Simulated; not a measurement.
# TiO2: magnetic order and moments

This session on TiO2 sets out to find which magnetic order is lowest.

Computed with an electronic-structure code (DFT r2SCAN, scalar-relativistic, plane waves, PAW for the base; runs at other levels say so in their headings and inputs, unless a step's input says otherwise).

1 further run of the same task is left out (set aside as unsound or not needed). Runs told in other sessions of the task aren't counted.

## 1. Starting point

It takes space group C2/c (No. 15, monoclinic). Conventional cell: a = 5.412 Å, b = 5.413 Å, c = 5.472 Å, α = 90.00°, β = 118.77°, γ = 90.00°. Ti (site symmetry 2) has 6 O at 1.93 to 2.00 Å in its first shell of neighbours. O (site symmetry 1) is surrounded by 3 Ti at 1.93 to 2.00 Å.

Cell or atoms stand a little off a more symmetric structure (I4_1/amd at a tolerance of 0.3 Å), so results at this geometry aren't those of that ideal crystal.

Structure file:

```cif
data_structure
_symmetry_space_group_name_H-M 'C2/c'
_symmetry_Int_Tables_number 15
_cell_length_a 5.4121
_cell_length_b 5.4133
_cell_length_c 5.4720
_cell_angle_alpha 90.000
_cell_angle_beta 118.768
_cell_angle_gamma 90.000
_cell_volume 140.53
loop_
_atom_site_label
_atom_site_type_symbol
_atom_site_symmetry_multiplicity
_atom_site_Wyckoff_symbol
_atom_site_fract_x
_atom_site_fract_y
_atom_site_fract_z
_atom_site_occupancy
Ti1 Ti 4 e 0.50000 0.36589 0.25000 1
O1 O 8 f 0.20999 0.87877 0.66715 1
```

The structure comes from the Materials Project (structure only); it is used as listed.

## 2. The base input

File input.yaml:

```yaml
crystal:
  lattice:
    - [2.706034, -2.706655, 0.0]
    - [2.706034, 2.706655, 0.0]
    - [-2.633531, 0.0, 4.796637]
  atoms:
    - { symbol: Ti, position: [0.13411, 0.86589, 0.25] }
    - { symbol: Ti, position: [0.86589, 0.13411, 0.75] }
    - { symbol: O, position: [0.331221, 0.088755, 0.667149] }
    - { symbol: O, position: [0.668779, 0.911245, 0.332851] }
    - { symbol: O, position: [0.911245, 0.668779, 0.832851] }
    - { symbol: O, position: [0.088755, 0.331221, 0.167149] }
basis:
  ecutwfc: 500
kpoints:
  mp_grid: { grid: [8, 8, 6] }
hamiltonian:
  xc: r2scan
scf:
  occupations: { method: gaussian, width: 0.02 }
output:
  forces: true
  stress: true
  eigenvalues: true
  populations: true
  write_density: true
  write_potential: true
  elf: true
  volumetric_format: npy
```

Its results, from an earlier run: -1215.4356 eV/atom at zero smearing, pressure -6.36 GPa, largest force 0.228 eV/Å, gap on the mesh 2.44 eV, in 8 SCF cycles and 12 s.

## 3. Start: large parallel starting moments

input.yaml, as its differences from that of step 2:

```diff
@@ -6,4 +6,4 @@
   atoms:
-    - { symbol: Ti, position: [0.13411, 0.86589, 0.25] }
-    - { symbol: Ti, position: [0.86589, 0.13411, 0.75] }
+    - { symbol: Ti, position: [0.13411, 0.86589, 0.25], spin: 2.5 }
+    - { symbol: Ti, position: [0.86589, 0.13411, 0.75], spin: 2.5 }
     - { symbol: O, position: [0.331221, 0.088755, 0.667149] }
@@ -25,5 +25,3 @@
   populations: true
-  write_density: true
-  write_potential: true
-  elf: true
-  volumetric_format: npy
+magnetization:
+  spin_polarized: true
```

The run is started by

```console
> dft run input.yaml --threads 1 --pin off --max-ram 2560MiB --backend cpu --events-out ev --progress --plain --runs-dir out
```

What it wrote (excerpt; [...] marks lines left out):

```text
Warning: where an SCF of this run starts from atoms to list the orders of its open shells, Ti (sites 0, 1, from 0) starts with 2.00 μB on its 3d shell, in the place of the 2.50 μB that the deck gives it: its open shells can hold no more by Hund's first rule. To start from spheres of the [...]
Warning: RAYON_NUM_THREADS=1 ignored (pool sized by the plan → 1); use --threads N
[...]
Pseudopotentials: kind: paw
Pseudopotential: Ti, paw, valence charge 12, recommended cutoff 500 eV (meta_gga), Ti.paw
Pseudopotential: O, paw, valence charge 6, recommended cutoff 500 eV (meta_gga), O.paw
Functional definition: r2SCAN
[...]
Crystal: 6 atoms, lattice volume = 70.264 Å³
Basis set: ecut = 500 eV, 1741 PW (Γ), exchange–correlation on 120×120×160 points (64 copies of the dense FFT grid, shifted against one another)
Bands: 33, of which v1, the nominal top of the filled ones, is band 24 counted from 1 (23 counted from 0)
Symmetry: 4 space group operations
Space group: C2/c (ITA 15), of the structure as read, at distance tolerance 4.1e-5 Å
Magnetic group: BNS 15.85 (UNI 92), of the structure as read, at distance tolerance 4.1e-5 Å
k-points: 114 of 384
[...]
Starting moments: Σ|m| = 5 μB on 2 of 6 sites
[...]
SCF iter   1: F=—  HF=-7289.905549 eV  |F-HF|=—  |Δ(HF+E_count)|=         —  Δρ=7.27e-2 (↑7.27e-2 ↓7.24e-2)  dr2=3.52e0  dr2_τ=3.00e-1  dr2_m=2.63e0  M=0.000 μB ∫|m|=1.621 μB  β_m=0.30  ethr=3.10e-3  ⟨swp⟩=6.5  Hψ=30715  notcnv=0
[...]
spin=Collinear: Resta preconditioning applied to the charge; magnetization (m = ρ↑ − ρ↓) channel mixes plain (no charge-response kernel on spin).
[...]
WARN: the starting moments were not kept: the SCF closed with an absolute magnetisation of 2.4e-6 μB, where they sum to 5 μB in size (2 sites). That is at most 0.1 of that sum. Measured as dr2_m measures the in/out step, that magnetisation stands 7.9e-13 eV from none, at or under the [...]
this state was not tested for a lower state beside it, because the mixer in use, unlike msr1, does not test its closes by its own steps (another_mixer; see scf.mixing.algorithm and scf.lower_state_search)
SCF converged after 18 iterations
Magnetization: 0.0000 μB (24.0000 up, 24.0000 down)
Absolute magnetization: 0.0000 μB (∫|ρ↑−ρ↓|, with the PAW one-centre terms)
Spin contamination: 0.0000 ħ² per cell (⟨S²⟩ above its minimum at these occupations)
Per-site moments (μB) at R_I (Å): [(1.6878079569075228e-7, 0.7975439500388626), (1.687807957357348e-7, 0.7975439500388626), (1.0939679993819996e-7, 0.7975439500388627), (1.0939679998302899e-7, 0.7975439500388626), (1.0939679994226822e-7, 0.7975439500388626), (1.0939679993157079e-7, [...]
Free energy (F): -7292.613448 eV
[...]
E sigma→0 (E₀):  -7292.613448 eV
Fermi energy:    7.773689 eV
[...]
--- Forces (eV/Å), atoms counted from 1 ---
  atom   1  Ti     0.00000000     0.06156795     0.00000000
  atom   2  Ti     0.00000000    -0.06156795     0.00000000
  atom   3  O      0.01393045    -0.04722833    -0.22287367
  atom   4  O     -0.01393045     0.04722833     0.22287367
  atom   5  O     -0.01393045    -0.04722833     0.22287367
  atom   6  O      0.01393045     0.04722833    -0.22287367
[...]
--- Stress (GPa, compression-positive) ---
       -6.408432       0.000000      -0.323373
        0.000000      -6.447412       0.000000
       -0.323377       0.000000      -6.237888
  P = ⅓ Tr σ = -6.3646 GPa (-63.646 kbar)
--- Band table (eV; the first three rows and the last of 228) ---
[...]
--- Löwdin populations: 6 sites ---
  site symbol       q [e]    m [muB]
     0     Ti     10.5377     0.0000
     1     Ti     10.5377     0.0000
     2      O      6.6892    -0.0000
     3      O      6.6892    -0.0000
     4      O      6.6892    -0.0000
     5      O      6.6892    -0.0000
  spilling = 0.003494 (of n_electrons = 48.000000)
```

Run time: 40 s. Hardware: 1 thread of AMD EPYC 9R45 (Zen 5), shared host; peak memory 0.91 GiB.

Read-out: -1215.4356 eV/atom at zero smearing, pressure -6.36 GPa, largest force 0.228 eV/Å and a gap of 2.44 eV on the mesh. The moments have vanished. The log warns that the starting moments were lost; that the state wasn't tested for a lower one.

(Part 1 of 2 ends here.)
